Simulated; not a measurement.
# WSeS: a relaxation, part 2 of 2

The task: find the equilibrium cell of WSeS.

DFT PBE+D3(BJ), scalar-relativistic, plane waves, PAW. Earlier steps stand in the parts before.

## 3. Full relaxation

The input, input.yaml:

```yaml
crystal:
  lattice:
    - [3.2478306547, 0.0, 0.0]
    - [-1.6239153274, 2.8127038542, 0.0]
    - [0.0, 0.0, 22.77338267]
  atoms:
    - { symbol: W, position: [0.0, 0.0, 0.15054715] }
    - { symbol: W, position: [0.33333333, 0.66666667, 0.4513228] }
    - { symbol: Se, position: [0.0, 0.0, 0.52538137] }
    - { symbol: Se, position: [0.0, 0.0, 0.37720394] }
    - { symbol: S, position: [0.33333333, 0.66666667, 0.08304627] }
    - { symbol: S, position: [0.33333333, 0.66666667, 0.21810246] }
basis:
  ecutwfc: 420
kpoints:
  mp_grid: { grid: [12, 12, 2] }
hamiltonian:
  xc: pbe
  dispersion: d3bj
scf:
  occupations: { method: gaussian, width: 0.02 }
output:
  forces: true
  stress: true
  eigenvalues: true
  write_density: true
  write_potential: true
  elf: true
  volumetric_format: npy
relax:
  adjacent_minimum: "off"
  f_tol: 0.005
  max_steps: 80
  cell: { stress_tol: 0.05 }
```

Command:

```console
$ dft run input.yaml --threads 2 --pin off --max-ram 5120MiB --backend cpu --events-out ev --progress --plain --runs-dir out
```

Standard output:

```text
Warning: RAYON_NUM_THREADS=2 ignored (pool sized by the plan → 2); use --threads N
Engine: dft, aarch64-unknown-linux-gnu
Pseudopotentials: kind: paw
Pseudopotential: W, paw, valence charge 14, recommended cutoff 420 eV (normal), W.paw
Pseudopotential: Se, paw, valence charge 16, recommended cutoff 420 eV (normal), Se.paw
Pseudopotential: S, paw, valence charge 6, recommended cutoff 420 eV (normal), S.paw
Functional definition: PBE
  parameter kappa = 0.804
  parameter beta = 0.06672455060314922
  exchange = pbe_x(kappa = kappa, mu = beta*pi^2/3)
  correlation = pbe_c(beta = beta)
Crystal: 6 atoms, lattice volume = 208.039 Å³
Basis set: ecut = 420 eV, 4157 PW (Γ), exchange–correlation on 48×48×320 points (8 copies of the dense FFT grid, shifted against one another)
Bands: 44, of which v1, the nominal top of the filled ones, is band 36 counted from 1 (35 counted from 0)
Symmetry: 6 space group operations
Space group: P3m1 (ITA 156), of the structure as read, at distance tolerance 5.9e-5 Å
k-points: 38 of 288 (time reversal used)
Non-local potential: W, projectors of the file, l = 0: 3, l = 1: 2, l = 2: 2, l = 3: 1
Non-local potential: Se, projectors of the file, l = 0: 2, l = 1: 2, l = 2: 3, l = 3: 1
Non-local potential: S, projectors of the file, l = 0: 2, l = 1: 2, l = 2: 2
PAW form: soft (Blöchl's): semilocal exchange-correlation on the pseudo side does not see the compensation charge
PAW one-centre angular grid: W, 590 points (default); XC on 64 Gauss nodes
PAW one-centre angular grid: Se, 590 points (default); XC on 64 Gauss nodes
PAW one-centre angular grid: S, 110 points (default); XC on 64 Gauss nodes
Initial density: superposition of atomic densities (neutral atoms: chi_scale 0, normalization atom), corrected by the library's trained network
Initial wavefunctions: pseudopotential atomic-orbital guess
Functional: x = pbe(κ = 0.804, μ = 0.2195149727645171), c = pbe(β = 0.06672455060314922)
SCF iter   1: F=—  HF=-33518.174602 eV  |F-HF|=—  |Δ(HF+E_count)|=         —  Δρ=3.84e-3  dr2=4.31e-2  ethr=1.77e-3  ⟨swp⟩=9.4  Hψ=7532  notcnv=0  defer=1
preconditioner: auto → Resta (q_TF=auto, 2.286 Å⁻¹)  ε∞=4.3  [insulator: Δε(μ)=0.795 eV  Ē_g=8.492 eV  σ=0.020 eV  W_gap=1.00  n_scr=34 (ndim 8)  ℏωp=15.4 eV  f_vac=0.434  D(μ)=0.00/eV (n_scr^D=0)  ε∞_Penn≈4.3  vacuum switching on, ρ_ref=5.2e-3 e/Å³]
SCF iter   2: F=—  HF=-33518.177313 eV  |F-HF|=—  |Δ(HF+E_count)|=   2.71e-3  Δρ=2.11e-3  dr2=8.08e-3  ethr=5.99e-5  ⟨swp⟩=3.1  Hψ=2990  notcnv=0  defer=84
SCF iter   3: F=—  HF=-33518.179742 eV  |F-HF|=—  |Δ(HF+E_count)|=   2.43e-3  Δρ=1.20e-3  dr2=1.92e-3  ethr=1.12e-5  ⟨swp⟩=2.0  Hψ=2302  notcnv=0  defer=84
SCF iter   4: F=—  HF=-33518.181263 eV  |F-HF|=—  |Δ(HF+E_count)|=   1.52e-3  Δρ=5.93e-4  dr2=1.14e-3  ethr=2.66e-6  ⟨swp⟩=2.0  Hψ=2331  notcnv=0  defer=84
SCF iter   5: F=—  HF=-33518.181464 eV  |F-HF|=—  |Δ(HF+E_count)|=   2.01e-4  Δρ=1.38e-4  dr2=6.02e-5  ethr=1.58e-6  ⟨swp⟩=2.0  Hψ=1969  notcnv=0  defer=84
SCF iter   6: F=—  HF=-33518.181391 eV  |F-HF|=—  |Δ(HF+E_count)|=   7.25e-5  Δρ=3.20e-5  dr2=7.03e-6  ethr=8.36e-8  ⟨swp⟩=2.4  Hψ=3009  notcnv=0  defer=84
SCF iter   7: F=—  HF=-33518.181390 eV  |F-HF|=—  |Δ(HF+E_count)|=   1.20e-6  Δρ=1.82e-5  dr2=1.42e-6  ethr=9.77e-9  ⟨swp⟩=2.0  Hψ=2880  notcnv=0  defer=84
SCF iter   8: F=—  HF=-33518.181390 eV  |F-HF|=—  |Δ(HF+E_count)|=   9.98e-8  Δρ=1.28e-5  dr2=1.10e-6  ethr=1.98e-9  ⟨swp⟩=2.2  Hψ=2240  notcnv=0  defer=84
iter 9 did not close the SCF: its close was put off until two iterations running show no level that it waits for move by more than its bar (scf_convergence_deferred on its scf_iter line)
SCF iter   9: F=-33518.181390 eV  HF=-33518.181390 eV  |F-HF|=7.33e-9  |Δ(HF+E_count)|=   1.22e-7  Δρ=2.64e-6  dr2=2.25e-8  ethr=1.39e-10  ⟨swp⟩=16.3  Hψ=13841  notcnv=0
iter 10 did not close the SCF: its close was put off until two iterations running show no level that it waits for move by more than its bar (scf_convergence_deferred on its scf_iter line)
SCF iter  10: F=-33518.181390 eV  HF=-33518.181390 eV  |F-HF|=5.00e-9  |Δ(HF+E_count)|=   1.21e-8  Δρ=1.12e-6  dr2=3.81e-9  ethr=3.12e-11  ⟨swp⟩=8.0  Hψ=10969  notcnv=0
SCF iter  11: F=-33518.181390 eV  HF=-33518.181390 eV  |F-HF|=2.29e-9  |Δ(HF+E_count)|=   7.15e-9  Δρ=6.31e-7  dr2=2.80e-9  ethr=5.29e-12  ⟨swp⟩=7.5  Hψ=10514  notcnv=0
SCF 1 converged in 11 iterations: F = -33518.181390 eV  dr2 = 2.80e-9
relax step   1: F+E_penalty+E_count = -33518.18138981 eV  Δ(F+E_penalty+E_count) = +0.000e0 eV  max|allowed force component| = 2.910e-1 eV/Å  Δτ_max = 0.0000 Å  P = -0.587 GPa  Ω = 208.039 Å³  (11 SCF iters, dr2 threshold 1.00e-7 eV, accepted)
Crystal: 6 atoms, lattice volume = 195.233 Å³
Basis set: ecut = 420 eV, 3795 PW (Γ), exchange–correlation on 48×48×320 points (8 copies of the dense FFT grid, shifted against one another)
Initial density: handed on by an earlier stage of this run
Initial wavefunctions: those handed on with the density
iter 1 solved again at ethr=1.95e-4 eV; its pass at ethr=3.10e-3 eV (dr2=1.40e-1 eV) is discarded
SCF iter   1: F=—  HF=-33518.216593 eV  |F-HF|=—  |Δ(HF+E_count)|=         —  Δρ=8.72e-3  dr2=1.43e-1  ethr=1.95e-4  ⟨swp⟩=2.2  Hψ=9629  notcnv=0
preconditioner: auto → Resta (q_TF=auto, 2.310 Å⁻¹)  ε∞=4.4  [insulator: Δε(μ)=1.137 eV  Ē_g=8.595 eV  σ=0.020 eV  W_gap=1.00  n_scr=34 (ndim 8)  ℏωp=15.9 eV  f_vac=0.422  D(μ)=0.00/eV (n_scr^D=0)  ε∞_Penn≈4.4  vacuum switching on, ρ_ref=5.4e-3 e/Å³]
SCF iter   2: F=—  HF=-33518.200795 eV  |F-HF|=—  |Δ(HF+E_count)|=   1.58e-2  Δρ=4.48e-3  dr2=4.02e-2  ethr=1.95e-4  ⟨swp⟩=2.4  Hψ=2227  notcnv=0
SCF iter   3: F=—  HF=-33518.197598 eV  |F-HF|=—  |Δ(HF+E_count)|=   3.20e-3  Δρ=2.48e-3  dr2=1.83e-2  ethr=5.59e-5  ⟨swp⟩=2.9  Hψ=2483  notcnv=0
SCF iter   4: F=—  HF=-33518.196468 eV  |F-HF|=—  |Δ(HF+E_count)|=   1.13e-3  Δρ=3.79e-4  dr2=5.59e-4  ethr=2.54e-5  ⟨swp⟩=2.1  Hψ=2381  notcnv=0
SCF iter   5: F=—  HF=-33518.196463 eV  |F-HF|=—  |Δ(HF+E_count)|=   5.59e-6  Δρ=2.74e-4  dr2=5.59e-4  ethr=7.76e-7  ⟨swp⟩=3.4  Hψ=3123  notcnv=0
SCF iter   6: F=—  HF=-33518.196404 eV  |F-HF|=—  |Δ(HF+E_count)|=   5.85e-5  Δρ=6.74e-5  dr2=2.03e-5  ethr=7.76e-7  ⟨swp⟩=2.0  Hψ=1950  notcnv=0
SCF iter   7: F=—  HF=-33518.196415 eV  |F-HF|=—  |Δ(HF+E_count)|=   1.07e-5  Δρ=4.98e-5  dr2=1.49e-5  ethr=2.81e-8  ⟨swp⟩=2.2  Hψ=2624  notcnv=0
SCF iter   8: F=—  HF=-33518.196414 eV  |F-HF|=—  |Δ(HF+E_count)|=   1.30e-6  Δρ=1.46e-5  dr2=9.30e-7  ethr=2.08e-8  ⟨swp⟩=2.0  Hψ=2160  notcnv=0
SCF iter   9: F=-33518.196414 eV  HF=-33518.196414 eV  |F-HF|=2.11e-9  |Δ(HF+E_count)|=   2.08e-7  Δρ=4.89e-6  dr2=8.11e-8  ethr=8.33e-10  ⟨swp⟩=13.3  Hψ=14741  notcnv=0
SCF 2 converged in 9 iterations: F = -33518.196414 eV  dr2 = 8.11e-8
  Residual-converged pass: ⟨swp⟩=1.0  Hψ=1824  notcnv=0  max |occ|·‖R‖ = 7.0e-9 eV (tolerance 1.0e-8 eV)  dr2=8.11e-8  dr2_onsite=1.45e-8  max |Δocc| = 0.0e0
relax step   2: F+E_penalty+E_count = -33518.19641379 eV  Δ(F+E_penalty+E_count) = -1.502e-2 eV  max|allowed force component| = 3.987e-1 eV/Å  Δτ_max = 0.1931 Å  P = +0.153 GPa  Ω = 195.233 Å³  energy of the carried Pulay correction = +1.289e-3 eV  (9 SCF iters, dr2 threshold 6.00e-7 eV, accepted)
Crystal: 6 atoms, lattice volume = 198.587 Å³
Basis set: ecut = 420 eV, 3939 PW (Γ), exchange–correlation on 48×48×320 points (8 copies of the dense FFT grid, shifted against one another)
iter 1 solved again at ethr=4.28e-4 eV; its pass at ethr=3.10e-3 eV (dr2=3.08e-1 eV) is discarded
SCF iter   1: F=—  HF=-33518.289684 eV  |F-HF|=—  |Δ(HF+E_count)|=         —  Δρ=1.32e-2  dr2=3.14e-1  ethr=4.28e-4  ⟨swp⟩=1.7  Hψ=9563  notcnv=0
preconditioner: auto → Resta (q_TF=auto, 2.304 Å⁻¹)  ε∞=4.4  [insulator: Δε(μ)=1.003 eV  Ē_g=8.577 eV  σ=0.020 eV  W_gap=1.00  n_scr=34 (ndim 8)  ℏωp=15.8 eV  f_vac=0.441  D(μ)=0.00/eV (n_scr^D=0)  ε∞_Penn≈4.4  vacuum switching on, ρ_ref=5.3e-3 e/Å³]
SCF iter   2: F=—  HF=-33518.265697 eV  |F-HF|=—  |Δ(HF+E_count)|=   2.40e-2  Δρ=6.55e-3  dr2=8.89e-2  ethr=4.28e-4  ⟨swp⟩=2.9  Hψ=2325  notcnv=0
SCF iter   3: F=—  HF=-33518.260834 eV  |F-HF|=—  |Δ(HF+E_count)|=   4.86e-3  Δρ=3.91e-3  dr2=3.38e-2  ethr=1.23e-4  ⟨swp⟩=2.9  Hψ=2466  notcnv=0  defer=2
SCF iter   4: F=—  HF=-33518.259240 eV  |F-HF|=—  |Δ(HF+E_count)|=   1.59e-3  Δρ=4.85e-4  dr2=1.03e-3  ethr=4.70e-5  ⟨swp⟩=2.3  Hψ=2375  notcnv=0  defer=8
SCF iter   5: F=—  HF=-33518.259210 eV  |F-HF|=—  |Δ(HF+E_count)|=   3.00e-5  Δρ=2.68e-4  dr2=3.97e-4  ethr=1.43e-6  ⟨swp⟩=3.2  Hψ=3488  notcnv=0  defer=8
SCF iter   6: F=—  HF=-33518.259075 eV  |F-HF|=—  |Δ(HF+E_count)|=   1.35e-4  Δρ=9.31e-5  dr2=3.59e-5  ethr=5.52e-7  ⟨swp⟩=1.9  Hψ=1866  notcnv=0  defer=8
SCF iter   7: F=—  HF=-33518.259074 eV  |F-HF|=—  |Δ(HF+E_count)|=   1.53e-6  Δρ=3.37e-5  dr2=7.66e-6  ethr=4.99e-8  ⟨swp⟩=2.0  Hψ=2940  notcnv=0  defer=8
SCF iter   8: F=—  HF=-33518.259074 eV  |F-HF|=—  |Δ(HF+E_count)|=   2.90e-7  Δρ=1.83e-5  dr2=1.94e-6  ethr=1.06e-8  ⟨swp⟩=2.0  Hψ=2160  notcnv=0  defer=8
SCF iter   9: F=-33518.259074 eV  HF=-33518.259074 eV  |F-HF|=3.90e-9  |Δ(HF+E_count)|=   2.68e-7  Δρ=6.59e-6  dr2=1.22e-7  ethr=8.33e-10  ⟨swp⟩=14.8  Hψ=16150  notcnv=0
SCF 3 converged in 9 iterations: F = -33518.259074 eV  dr2 = 1.22e-7
  Residual-converged pass: ⟨swp⟩=1.0  Hψ=1824  notcnv=0  max |occ|·‖R‖ = 7.1e-9 eV (tolerance 1.0e-8 eV)  dr2=1.22e-7  dr2_onsite=4.33e-9  max |Δocc| = 2.5e-288
relax step   3: F+E_penalty+E_count = -33518.25907390 eV  Δ(F+E_penalty+E_count) = -6.266e-2 eV  max|allowed force component| = 1.780e-1 eV/Å  Δτ_max = 0.1947 Å  P = -0.139 GPa  Ω = 198.587 Å³  energy of the carried Pulay correction = +9.431e-4 eV  (9 SCF iters, dr2 threshold 6.00e-7 eV, accepted)
[... from here on, the SCF cycles and remarks between the steps are left out ...]
relax step   4: F+E_penalty+E_count = -33518.26269020 eV  Δ(F+E_penalty+E_count) = -3.616e-3 eV  max|allowed force component| = 1.882e-1 eV/Å  Δτ_max = 0.0496 Å  P = +0.535 GPa  Ω = 199.044 Å³  energy of the carried Pulay correction = +8.966e-4 eV  (7 SCF iters, dr2 threshold 6.00e-7 eV, accepted)
relax step   5: F+E_penalty+E_count = -33518.26482122 eV  Δ(F+E_penalty+E_count) = -2.131e-3 eV  max|allowed force component| = 3.122e-2 eV/Å  Δτ_max = 0.0351 Å  P = -0.227 GPa  Ω = 200.209 Å³  energy of the carried Pulay correction = +7.782e-4 eV  (7 SCF iters, dr2 threshold 6.00e-7 eV, accepted)
relax step   6: F+E_penalty+E_count = -33518.26563925 eV  Δ(F+E_penalty+E_count) = -8.180e-4 eV  max|allowed force component| = 3.821e-3 eV/Å  Δτ_max = 0.0151 Å  P = -0.004 GPa  Ω = 198.665 Å³  energy of the carried Pulay correction = +9.352e-4 eV  (7 SCF iters, dr2 threshold 1.52e-7 eV, accepted)
relax step   7: F+E_penalty+E_count = -33518.26573800 eV  Δ(F+E_penalty+E_count) = -9.875e-5 eV  max|allowed force component| = 3.334e-3 eV/Å  Δτ_max = 0.0090 Å  P = +0.023 GPa  Ω = 198.214 Å³  energy of the carried Pulay correction = +9.813e-4 eV  (10 SCF iters, accepted)
relax step   8: F+E_penalty+E_count = -33518.26602448 eV  Δ(F+E_penalty+E_count) = -2.865e-4 eV  max|allowed force component| = 9.350e-3 eV/Å  Δτ_max = 0.0314 Å  P = +0.078 GPa  Ω = 196.823 Å³  energy of the carried Pulay correction = +1.124e-3 eV  (12 SCF iters, accepted)
relax step   9: F+E_penalty+E_count = -33518.26674309 eV  Δ(F+E_penalty+E_count) = -7.186e-4 eV  max|allowed force component| = 3.115e-2 eV/Å  Δτ_max = 0.0891 Å  P = +0.200 GPa  Ω = 193.084 Å³  energy of the carried Pulay correction = +1.513e-3 eV  (9 SCF iters, dr2 threshold 2.77e-8 eV, accepted)
relax step  10: F+E_penalty+E_count = -33518.26778351 eV  Δ(F+E_penalty+E_count) = -1.040e-3 eV  max|allowed force component| = 7.198e-2 eV/Å  Δτ_max = 0.1537 Å  P = +0.407 GPa  Ω = 186.938 Å³  energy of the carried Pulay correction = +2.168e-3 eV  (9 SCF iters, dr2 threshold 1.47e-7 eV, accepted)
relax step  11: F+E_penalty+E_count = -33518.26908148 eV  Δ(F+E_penalty+E_count) = -1.298e-3 eV  max|allowed force component| = 6.791e-2 eV/Å  Δτ_max = 0.0972 Å  P = +0.360 GPa  Ω = 183.805 Å³  energy of the carried Pulay correction = +2.510e-3 eV  (8 SCF iters, dr2 threshold 4.66e-7 eV, accepted)
relax step  12: F+E_penalty+E_count = -33518.27195990 eV  Δ(F+E_penalty+E_count) = -2.878e-3 eV  max|allowed force component| = 5.578e-2 eV/Å  Δτ_max = 0.1925 Å  P = +0.270 GPa  Ω = 177.005 Å³  energy of the carried Pulay correction = +3.271e-3 eV  (9 SCF iters, dr2 threshold 4.33e-7 eV, accepted)
relax step  13: F+E_penalty+E_count = -33518.27345472 eV  Δ(F+E_penalty+E_count) = -1.495e-3 eV  max|allowed force component| = 5.268e-2 eV/Å  Δτ_max = 0.1970 Å  P = -0.184 GPa  Ω = 173.531 Å³  energy of the carried Pulay correction = +3.670e-3 eV  (9 SCF iters, dr2 threshold 2.46e-7 eV, accepted)
relax step  14: F+E_penalty+E_count = -33518.27848319 eV  Δ(F+E_penalty+E_count) = -5.028e-3 eV  max|allowed force component| = 6.188e-2 eV/Å  Δτ_max = 0.1917 Å  P = +0.265 GPa  Ω = 165.822 Å³  energy of the carried Pulay correction = +4.583e-3 eV  (9 SCF iters, dr2 threshold 1.77e-7 eV, accepted)
relax step  15: F+E_penalty+E_count = -33518.28130978 eV  Δ(F+E_penalty+E_count) = -2.827e-3 eV  max|allowed force component| = 2.024e-1 eV/Å  Δτ_max = 0.1946 Å  P = +0.425 GPa  Ω = 160.300 Å³  energy of the carried Pulay correction = +5.261e-3 eV  (9 SCF iters, dr2 threshold 2.89e-7 eV, accepted)
relax step  16: F+E_penalty+E_count = -33518.27230154 eV  Δ(F+E_penalty+E_count) = +9.008e-3 eV  max|allowed force component| = 4.864e-1 eV/Å  Δτ_max = 0.1931 Å  P = -1.482 GPa  Ω = 157.395 Å³  energy of the carried Pulay correction = +5.625e-3 eV  (9 SCF iters, dr2 threshold 6.00e-7 eV, rejected (line search))
relax step  17: F+E_penalty+E_count = -33518.28548440 eV  Δ(F+E_penalty+E_count) = -4.175e-3 eV  max|allowed force component| = 3.846e-2 eV/Å  Δτ_max = 0.0945 Å  P = +0.039 GPa  Ω = 158.657 Å³  energy of the carried Pulay correction = +5.466e-3 eV  (13 SCF iters, accepted)
relax step  18: F+E_penalty+E_count = -33518.28837272 eV  Δ(F+E_penalty+E_count) = -2.888e-3 eV  max|allowed force component| = 2.356e-2 eV/Å  Δτ_max = 0.0985 Å  P = +0.022 GPa  Ω = 156.173 Å³  energy of the carried Pulay correction = +5.781e-3 eV  (9 SCF iters, dr2 threshold 9.25e-8 eV, accepted)
relax step  19: F+E_penalty+E_count = -33518.29283144 eV  Δ(F+E_penalty+E_count) = -4.459e-3 eV  max|allowed force component| = 7.453e-2 eV/Å  Δτ_max = 0.1464 Å  P = +0.203 GPa  Ω = 152.360 Å³  energy of the carried Pulay correction = +6.272e-3 eV  (9 SCF iters, dr2 threshold 3.47e-8 eV, accepted)
relax step  20: F+E_penalty+E_count = -33518.30048712 eV  Δ(F+E_penalty+E_count) = -7.656e-3 eV  max|allowed force component| = 6.700e-2 eV/Å  Δτ_max = 0.1976 Å  P = -0.005 GPa  Ω = 148.086 Å³  energy of the carried Pulay correction = +6.834e-3 eV  (9 SCF iters, dr2 threshold 3.47e-7 eV, accepted)
relax step  21: F+E_penalty+E_count = -33518.30904718 eV  Δ(F+E_penalty+E_count) = -8.560e-3 eV  max|allowed force component| = 1.340e-1 eV/Å  Δτ_max = 0.1950 Å  P = +0.279 GPa  Ω = 143.193 Å³  energy of the carried Pulay correction = +7.495e-3 eV  (9 SCF iters, dr2 threshold 2.81e-7 eV, accepted)
relax step  22: F+E_penalty+E_count = -33518.32239589 eV  Δ(F+E_penalty+E_count) = -1.335e-2 eV  max|allowed force component| = 1.064e-1 eV/Å  Δτ_max = 0.1949 Å  P = +0.293 GPa  Ω = 139.610 Å³  energy of the carried Pulay correction = +7.991e-3 eV  (10 SCF iters, dr2 threshold 6.00e-7 eV, accepted)
Crystal: 6 atoms, lattice volume = 134.812 Å³
Basis set: ecut = 420 eV, 2655 PW (Γ), exchange–correlation on 48×48×320 points (8 copies of the dense FFT grid, shifted against one another)
iter 1 solved again at ethr=8.45e-5 eV; its pass at ethr=3.10e-3 eV (dr2=6.08e-2 eV) is discarded
SCF iter   1: F=—  HF=-33518.345189 eV  |F-HF|=—  |Δ(HF+E_count)|=         —  Δρ=7.70e-3  dr2=6.30e-2  ethr=8.45e-5  ⟨swp⟩=2.2  Hψ=9185  notcnv=0
preconditioner: auto → Resta (q_TF=auto, 2.457 Å⁻¹)  ε∞=6.0  [insulator: Δε(μ)=0.962 eV  Ē_g=8.608 eV  σ=0.020 eV  W_gap=1.00  n_scr=40 (ndim 8)  ℏωp=19.2 eV  f_vac=0.190  D(μ)=0.00/eV (n_scr^D=0)  ε∞_Penn≈6.0]
SCF iter   2: F=—  HF=-33518.338669 eV  |F-HF|=—  |Δ(HF+E_count)|=   6.52e-3  Δρ=3.98e-3  dr2=1.28e-2  ethr=8.45e-5  ⟨swp⟩=2.1  Hψ=2136  notcnv=0
SCF iter   3: F=—  HF=-33518.337658 eV  |F-HF|=—  |Δ(HF+E_count)|=   1.01e-3  Δρ=1.77e-3  dr2=3.17e-3  ethr=1.78e-5  ⟨swp⟩=2.4  Hψ=3014  notcnv=0
SCF iter   4: F=—  HF=-33518.337547 eV  |F-HF|=—  |Δ(HF+E_count)|=   1.12e-4  Δρ=2.43e-4  dr2=3.09e-4  ethr=4.40e-6  ⟨swp⟩=2.3  Hψ=3266  notcnv=0
SCF iter   5: F=—  HF=-33518.337415 eV  |F-HF|=—  |Δ(HF+E_count)|=   1.32e-4  Δρ=1.68e-4  dr2=1.69e-4  ethr=4.29e-7  ⟨swp⟩=2.0  Hψ=2908  notcnv=0
SCF iter   6: F=—  HF=-33518.337381 eV  |F-HF|=—  |Δ(HF+E_count)|=   3.40e-5  Δρ=7.83e-5  dr2=3.10e-5  ethr=2.34e-7  ⟨swp⟩=2.0  Hψ=2962  notcnv=0
SCF iter   7: F=—  HF=-33518.337374 eV  |F-HF|=—  |Δ(HF+E_count)|=   7.59e-6  Δρ=4.71e-5  dr2=1.02e-5  ethr=4.30e-8  ⟨swp⟩=2.4  Hψ=3095  notcnv=0
SCF iter   8: F=—  HF=-33518.337370 eV  |F-HF|=—  |Δ(HF+E_count)|=   3.59e-6  Δρ=1.87e-5  dr2=1.34e-6  ethr=1.42e-8  ⟨swp⟩=2.0  Hψ=2962  notcnv=0
SCF iter   9: F=-33518.337370 eV  HF=-33518.337370 eV  |F-HF|=3.74e-7  |Δ(HF+E_count)|=   6.06e-8  Δρ=1.21e-5  dr2=5.18e-7  ethr=8.33e-10  ⟨swp⟩=13.8  Hψ=17059  notcnv=0
SCF 23 converged in 9 iterations: F = -33518.337370 eV  dr2 = 5.18e-7
relax step  23: F+E_penalty+E_count = -33518.33736955 eV  Δ(F+E_penalty+E_count) = -1.497e-2 eV  max|allowed force component| = 1.296e-1 eV/Å  Δτ_max = 0.1950 Å  P = +0.168 GPa  Ω = 134.812 Å³  energy of the carried Pulay correction = +8.671e-3 eV  (9 SCF iters, dr2 threshold 6.00e-7 eV, accepted)
Crystal: 6 atoms, lattice volume = 133.106 Å³
Basis set: ecut = 420 eV, 2641 PW (Γ), exchange–correlation on 48×48×320 points (8 copies of the dense FFT grid, shifted against one another)
iter 1 solved again at ethr=1.11e-4 eV; its pass at ethr=3.10e-3 eV (dr2=8.00e-2 eV) is discarded
SCF iter   1: F=—  HF=-33518.360350 eV  |F-HF|=—  |Δ(HF+E_count)|=         —  Δρ=8.36e-3  dr2=7.72e-2  ethr=1.11e-4  ⟨swp⟩=2.4  Hψ=8456  notcnv=0
preconditioner: auto → Resta (q_TF=auto, 2.463 Å⁻¹)  ε∞=6.1  [insulator: Δε(μ)=0.932 eV  Ē_g=8.571 eV  σ=0.020 eV  W_gap=1.00  n_scr=40 (ndim 8)  ℏωp=19.3 eV  f_vac=0.177  D(μ)=0.00/eV (n_scr^D=0)  ε∞_Penn≈6.1]
SCF iter   2: F=—  HF=-33518.353019 eV  |F-HF|=—  |Δ(HF+E_count)|=   7.33e-3  Δρ=4.33e-3  dr2=1.41e-2  ethr=1.07e-4  ⟨swp⟩=2.1  Hψ=2066  notcnv=0
SCF iter   3: F=—  HF=-33518.352102 eV  |F-HF|=—  |Δ(HF+E_count)|=   9.17e-4  Δρ=1.92e-3  dr2=3.04e-3  ethr=1.96e-5  ⟨swp⟩=2.7  Hψ=3104  notcnv=0
SCF iter   4: F=—  HF=-33518.352082 eV  |F-HF|=—  |Δ(HF+E_count)|=   2.04e-5  Δρ=2.47e-4  dr2=2.16e-4  ethr=4.22e-6  ⟨swp⟩=2.7  Hψ=3071  notcnv=0
SCF iter   5: F=—  HF=-33518.351957 eV  |F-HF|=—  |Δ(HF+E_count)|=   1.25e-4  Δρ=1.45e-4  dr2=1.04e-4  ethr=3.00e-7  ⟨swp⟩=2.0  Hψ=2904  notcnv=0
SCF iter   6: F=—  HF=-33518.351942 eV  |F-HF|=—  |Δ(HF+E_count)|=   1.44e-5  Δρ=6.62e-5  dr2=2.79e-5  ethr=1.44e-7  ⟨swp⟩=2.0  Hψ=2679  notcnv=0
SCF iter   7: F=—  HF=-33518.351939 eV  |F-HF|=—  |Δ(HF+E_count)|=   3.48e-6  Δρ=3.39e-5  dr2=6.97e-6  ethr=3.88e-8  ⟨swp⟩=2.1  Hψ=2917  notcnv=0
```

Wall time 14 min (2 threads of Arm Neoverse N1, shared host).

The run hit its time limit, so its numbers aren't used.

## 4. Summary of results

This closing draws on all 2 parts.

| quantity | value |
| --- | --- |
| probe | converged |
| relax | timeout |
| probe: pressure, largest force, gap | -0.6 GPa, 0.29 eV/Å, 0.77 eV |

**Reading.** Only the probe's values stand, at the starting geometry and on a coarse mesh. Spin-orbit coupling is left out, which matters for the bands of W.

These are semilocal Kohn-Sham gaps, which aren't the measured quantity. Such gaps usually fall short of the measured ones.
